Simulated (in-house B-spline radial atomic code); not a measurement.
# Rb²⁸⁺: ionisation energy by several methods

How far do functionals differ on the ionisation energy of Rb²⁸⁺? Each run solves Rb²⁸⁺ and then the next ion ([He] 2s2 2p4).

Method: Dirac-Coulomb, several functionals; spherical all-electron atom at the radial basis limit. Code: in-house B-spline radial atomic code version 1.

### Step 1. Starting point

| Property | Result |
| --- | --- |
| element | rubidium (Z = 37) |
| charge | +28 |
| electrons | 9 |
| configuration | [He] 2s2 2p5 |
| nucleus | Fermi, rms radius 4.204 fm |

Outer shells as boxes (Hund's rule):

[He] 2s2 2p5
```
[He] core
2s [↑↓]
2p [↑↓][↑↓][↑ ]
```

The boxes only draw the filling; these runs are spin-restricted and spherical.

### Step 2. PBEsol, a GGA

The run's settings:

```ini
Z = 37
electrons = 9.0
configuration = [He] 2s2 2p5
hamiltonian = dirac
method = pbesol
spin_polarised = False
nucleus = fermi
rms_radius = 4.2036
mass_number = 85
atomic_mass = 84.91178973604
speed_of_light = 137.035999084
```

Main fields of the result record, rounded:

```text
{
  "status": "converged",
  "scf [iteration, energy, orbital gradient]": [
    [1, -2339.28563519, 2.55],
    [2, -2350.28341931, 0.28],
    [3, -2350.36805008, 0.126],
    [4, -2350.38535987, 0.0568],
    [5, -2350.38973902, 0.0056],
    [6, -2350.38978256, 4.94e-06],
    [7, -2350.38978256, 1.25e-08]
  ],
  "energy [hartree]": {"total": -2350.38978256, "kinetic": 2428.86555317, "nuclear": -5027.0608729, "coulomb": 301.488783009, "xc": -53.6832458415},
  "breit [hartree]": {"gaunt": 1.387773, "retardation": -0.1131308, "frequency_dependence": -0.006299012},
  "qed [hartree]": {"self_energy": 1.144335, "uehling": -0.1206257, "wichmann_kroll": 0.00143686},
  "recoil [hartree]": 0.01230374,
  "total_with_corrections [hartree]": -2348.08399007,
  "orbitals [hartree, bohr; first row names the columns]": [
    ["name", "occ", "eps", "<r>", "<r^2>", "<1/r>", "r_max", "density_at_nucleus", "small_component", "breit_shift", "self_energy", "hyperfine_A/g_I (MHz)"],
    ["1s1/2", 2.0, -609.64669, 0.040253, 0.002182, 37.897, 0.026282, 23855.0, 0.018078, 0.88998, 0.50587, 13953000.0],
    ["2s1/2", 2.0, -126.09353, 0.1724, 0.034935, 8.7692, 0.14736, 2668.6, 0.0038365, 0.090872, 0.06044, 1535200.0],
    ["2p1/2", 1.6667, -120.35425, 0.14696, 0.026307, 8.7159, 0.11491, 33.058, 0.0038063, 0.14773, -0.00087338, 475750.0],
    ["2p3/2", 3.3333, -117.95664, 0.15071, 0.027539, 8.4022, 0.11815, "-", 0.0037184, 0.10241, 0.0039503, 83740.0]
  ],
  "sum_r [bohr^k]": {"-1": 135.8672, "1": 1.172598, "2": 0.2098763},
  "density_at_nucleus [bohr^-3]": 53103.11,
  "ionisation_energy [hartree]": 121.580525,
  "ionisation_energy_with_corrections [hartree]": 121.483216
}
```

It took 0.28 s on 1 thread, shared host.

The run also solves the next ion with the same method; the record keeps the difference, ionisation_energy.

### Step 3. PW91, a GGA

Changes to the settings of step 2:

```diff
@@ -4,3 +4,3 @@
 hamiltonian = dirac
-method = pbesol
+method = pw91,pw91
 spin_polarised = False
```

Results of the run:

```text
{
  "status": "converged",
  "iterations": 7,
  "energy [hartree]": {"total": -2352.29228143, "kinetic": 2430.94405024, "nuclear": -5029.22143614, "coulomb": 301.591198037, "xc": -55.6060935726},
  "breit [hartree]": {"gaunt": 1.389484, "retardation": -0.1132515, "frequency_dependence": -0.006311222},
  "qed [hartree]": {"self_energy": 1.145955, "uehling": -0.1208015, "wichmann_kroll": 0.001438852},
  "recoil [hartree]": 0.01231408,
  "total_with_corrections [hartree]": -2349.98345448,
  "orbitals [hartree, bohr; first row names the columns]": [
    ["name", "occ", "eps", "<r>"],
    ["1s1/2", 2.0, -610.1656, 0.040233],
    ["2s1/2", 2.0, -126.18587, 0.17235],
    ["2p1/2", 1.6667, -120.43599, 0.14692],
    ["2p3/2", 3.3333, -118.03471, 0.15067]
  ],
  "sum_r [bohr^k]": {"-1": 135.9256, "1": 1.172279, "2": 0.2097889},
  "ionisation_energy [hartree]": 121.662107,
  "ionisation_energy_with_corrections [hartree]": 121.564686
}
```

Wall time 0.56 s (1 thread, shared host).

### Step 4. The ladder

| method | rung | total energy (hartree) | ΔSCF (eV) | with Breit, QED, recoil (eV) | −ε highest (eV) | corrected ΔSCF less tabulated (eV) |
| --- | --- | --- | --- | --- | --- | --- |
| PBEsol | GGA | -2350.3898 | 3308.37 | 3305.73 | 3209.76 (2p3/2) | +24.73 |
| PW91 | GGA | -2352.2923 | 3310.59 | 3307.94 | 3211.89 (2p3/2) | +26.94 |

What this shows: Tables give 3281 ± 6 eV (semi-empirical; NIST Atomic Spectra Database) for the ionisation energy. PBEsol misses by +24.73 eV, the least, and PW91 by +26.94 eV (0.82 %), the most. All methods miss on the same side by much the same amount, which points to something that they share. Open shells are averaged (over orientations, and over spins where the run is restricted), while tables refer to the lowest levels.

Members of this set that are not shown: 2 used exact exchange with fractional occupations of an open shell, which is unsound here.

What each method cost (CPU seconds, one thread, shared host; runs marked * also made radial tables):

| method | CPU time | miss (eV) |
| --- | --- | --- |
| PBEsol | 0.28 s | +24.73 |
| PW91 | 0.56 s | +26.94 |
